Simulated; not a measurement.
# Bh³⁺ in [Rn] 5f14 6d4: an all-electron calculation

Aim: the levels, the sizes of the orbitals and the parts of the energy of the bohrium ion Bh3+.

Method: Dirac Kohn-Sham, SOGGA, spin-unpolarised, spherical densities, finite nucleus; open shells fill j = l - 1/2 first. Code: a radial shooting solver on a logarithmic mesh, Libxc functionals.

### 1 The atom as given

```
element            : bohrium (Z = 107)
charge             : +3
electrons          : 104
configuration      : [Rn] 5f14 6d4
nuclear rms radius : 5.9733 fm
```

In the logs a row gives level, spin channel, occupation and eigenvalue; Etot, Ekin, Encl (electron-nucleus), Eh (Hartree) and Exc are energies, all in hartree; err is the last residual, it the number of iterations.

### 2 The calculation

Settings of this run:

```text
Z 107
configuration [Rn] 5f14 6d4 7s0 7p0 6f0 7d0
relativity Dirac
functional sogga,pbe
spin unpolarised
j_filling energy
nucleus finite rms 5.9733 fm
c 137.035999084
```

Run with:

```sh
> python run_ks.py task.json out
```

The same process makes all the runs of this session.

The log of the run:

```text
1s1/2   1   2.0000       -6218.81802519
2s1/2   1   2.0000       -1236.63671111
2p1/2   1   2.0000       -1202.20072887
2p3/2   1   4.0000        -894.01626036
3s1/2   1   2.0000        -327.48645629
3p1/2   1   2.0000        -310.90732631
3p3/2   1   4.0000        -237.18682598
3d3/2   1   4.0000        -211.14355254
3d5/2   1   6.0000        -197.83170335
4s1/2   1   2.0000         -91.54630169
4p1/2   1   2.0000         -83.57715558
4p3/2   1   4.0000         -62.96718774
4d3/2   1   4.0000         -50.48684231
4d5/2   1   6.0000         -47.00130346
4f5/2   1   6.0000         -30.57147466
4f7/2   1   8.0000         -29.56666913
5s1/2   1   2.0000         -23.19052491
5p1/2   1   2.0000         -19.73278221
5p3/2   1   4.0000         -14.05782394
5d3/2   1   4.0000          -9.00966606
5d5/2   1   6.0000          -8.18768737
5f5/2   1   6.0000          -2.40595180
5f7/2   1   8.0000          -2.25563796
6s1/2   1   2.0000          -4.56820394
6p1/2   1   2.0000          -3.42561317
6p3/2   1   4.0000          -2.40183994
6d3/2   1   4.0000          -1.15524784
6d5/2   1   0.0000          -1.07752573
7s1/2   1   0.0000          -1.12344479
7p1/2   1   0.0000          -0.86209988
7p3/2   1   0.0000          -0.71329660
6f5/2   1   0.0000          -0.36802902
6f7/2   1   0.0000          -0.36560550
7d3/2   1   0.0000          -0.43755314
7d5/2   1   0.0000          -0.42290678
Etot -41780.477573630706
Ekin 56836.85954257182
Encl -113024.05435197343
Eh 15036.163134817252
Exc -629.4458990463436
err 1.3924286683258036e-08
it 15
```

Residual by iteration: 3.6e+01, 1.9e+01, 2.5e+00, 9.0e-01, 1.8e-01, 3.9e-02, 1.9e-02, 1.7e-03, 2.4e-04, 7.9e-05, 8.1e-06, 3.4e-07, 9.2e-08, 1.4e-08, 1.4e-08.

### 3 Orbitals and density

Radial moments (bohr):

| level | occupation | energy (eV) | <r> | outermost maximum (interpolated) | 90 % within | nodes |
| --- | --- | --- | --- | --- | --- | --- |
| 1s1/2 | 2 | -169223 | 0.01070 | 0.00595 | 0.0202 | 0 |
| 2s1/2 | 2 | -33651 | 0.04395 | 0.0378 | 0.0706 | 1 |
| 2p1/2 | 2 | -32714 | 0.03455 | 0.0254 | 0.0600 | 0 |
| 2p3/2 | 4 | -24327 | 0.04706 | 0.0365 | 0.0767 | 0 |
| 3s1/2 | 2 | -8911.4 | 0.1157 | 0.108 | 0.172 | 2 |
| 3p1/2 | 2 | -8460.2 | 0.1074 | 0.0988 | 0.164 | 1 |
| 3p3/2 | 4 | -6454.2 | 0.1297 | 0.120 | 0.195 | 1 |
| 3d3/2 | 4 | -5745.5 | 0.1108 | 0.0914 | 0.173 | 0 |
| 3d5/2 | 6 | -5383.3 | 0.1171 | 0.0969 | 0.181 | 0 |
| 4s1/2 | 2 | -2491.1 | 0.2488 | 0.239 | 0.357 | 3 |
| 4p1/2 | 2 | -2274.3 | 0.2446 | 0.234 | 0.355 | 2 |
| 4p3/2 | 4 | -1713.4 | 0.2860 | 0.274 | 0.412 | 2 |
| 4d3/2 | 4 | -1373.8 | 0.2781 | 0.260 | 0.411 | 1 |
| 4d5/2 | 6 | -1279.0 | 0.2894 | 0.271 | 0.426 | 1 |
| 4f5/2 | 6 | -831.89 | 0.2696 | 0.223 | 0.412 | 0 |
| 4f7/2 | 8 | -804.55 | 0.2749 | 0.227 | 0.419 | 0 |
| 5s1/2 | 2 | -631.05 | 0.4973 | 0.480 | 0.700 | 4 |
| 5p1/2 | 2 | -536.96 | 0.5078 | 0.487 | 0.721 | 3 |
| 5p3/2 | 4 | -382.53 | 0.5920 | 0.564 | 0.840 | 3 |
| 5d3/2 | 4 | -245.17 | 0.6345 | 0.588 | 0.917 | 2 |
| 5d5/2 | 6 | -222.80 | 0.6614 | 0.611 | 0.957 | 2 |
| 6s1/2 | 2 | -124.31 | 1.055 | 0.978 | 1.49 | 5 |
| 6p1/2 | 2 | -93.216 | 1.145 | 1.04 | 1.64 | 4 |
| 5f5/2 | 6 | -65.469 | 0.8210 | 0.681 | 1.26 | 1 |
| 6p3/2 | 4 | -65.357 | 1.390 | 1.25 | 1.99 | 4 |
| 5f7/2 | 8 | -61.379 | 0.8430 | 0.695 | 1.30 | 1 |
| 6d3/2 | 4 | -31.436 | 1.855 | 1.56 | 2.75 | 3 |
| 7s1/2 | 0 | -30.570 | 2.491 | 2.26 | 3.53 | 6 |
| 6d5/2 | 0 | -29.321 | 1.959 | 1.65 | 2.91 | 3 |
| 7p1/2 | 0 | -23.459 | 2.868 | 2.58 | 4.09 | 5 |
| 7p3/2 | 0 | -19.410 | 3.375 | 3.10 | 4.77 | 5 |

The radial density on a logarithmic grid:

| r (bohr) | 4πr²ρ (e/bohr) |
| --- | --- |
| 0.000468 | 22.87 |
| 0.000744 | 39.72 |
| 0.00118 | 65.72 |
| 0.00188 | 102.1 |
| 0.00297 | 143.8 |
| 0.00472 | 178.1 |
| 0.00751 | 183.1 |
| 0.0119 | 161.6 |
| 0.0190 | 168.6 |
| 0.0302 | 212.4 |
| 0.0481 | 187.9 |
| 0.0758 | 196.9 |
| 0.121 | 189.7 |
| 0.192 | 155.1 |
| 0.305 | 119.7 |
| 0.485 | 64.62 |
| 0.772 | 44.06 |
| 1.23 | 17.44 |
| 1.94 | 4.504 |
| 3.08 | 0.4724 |

Radial Coulomb (F) and exchange (G) integrals, eV:

| integral | shells | value |
| --- | --- | --- |
| F0 | 6d3/2, 6d3/2 | 13.241 |
| F2 | 6d3/2, 6d3/2 | 7.102 |
| F4 | 6d3/2, 6d3/2 | 4.761 |
| F0 | 6d3/2, 5f7/2 | 16.403 |
| F2 | 6d3/2, 5f7/2 | 5.134 |
| F4 | 6d3/2, 5f7/2 | 2.633 |
| G1 | 6d3/2, 5f7/2 | 2.215 |
| G3 | 6d3/2, 5f7/2 | 1.827 |
| G5 | 6d3/2, 5f7/2 | 1.429 |
| F0 | 6d3/2, 6p3/2 | 14.899 |

X-ray form factor f at sin θ/λ (1/Å): 0.05: 103.06, 0.15: 96.52, 0.25: 86.99, 0.4: 73.16, 0.6: 59.16, 1: 42.35, 1.5: 30.91.

### 4 Summary of results

| quantity | value |
| --- | --- |
| total energy | -41780.4776 hartree |
| exchange-correlation share of it | 1.51 % |
| −T/E | 1.3604 |
| highest occupied level | 6d3/2, -31.436 eV |
| most extended occupied level | 6d3/2, <r> = 1.86 bohr |
| radius at density 0.001 e/bohr³ | 3.60 bohr |
| maxima of the radial density | 5 |
| ionisation energy, NIST | 37.3 (semi-emp.) eV |

**Reading.** The radial density shows 5 maxima for 6 occupied principal shells; where shells overlap, one shows as a shoulder or not at all. Relativity lifts −T/E to 1.360. The top level binds by 31.436 eV, 84 % of the NIST ionisation energy of 37.3 eV; the potential of a semilocal functional falls off too fast, so its top eigenvalue is too shallow. Spin polarisation and multiplet splitting are left out.

Run time: the run behind this needed 0.3 s of wall time on one thread (processor not recorded).
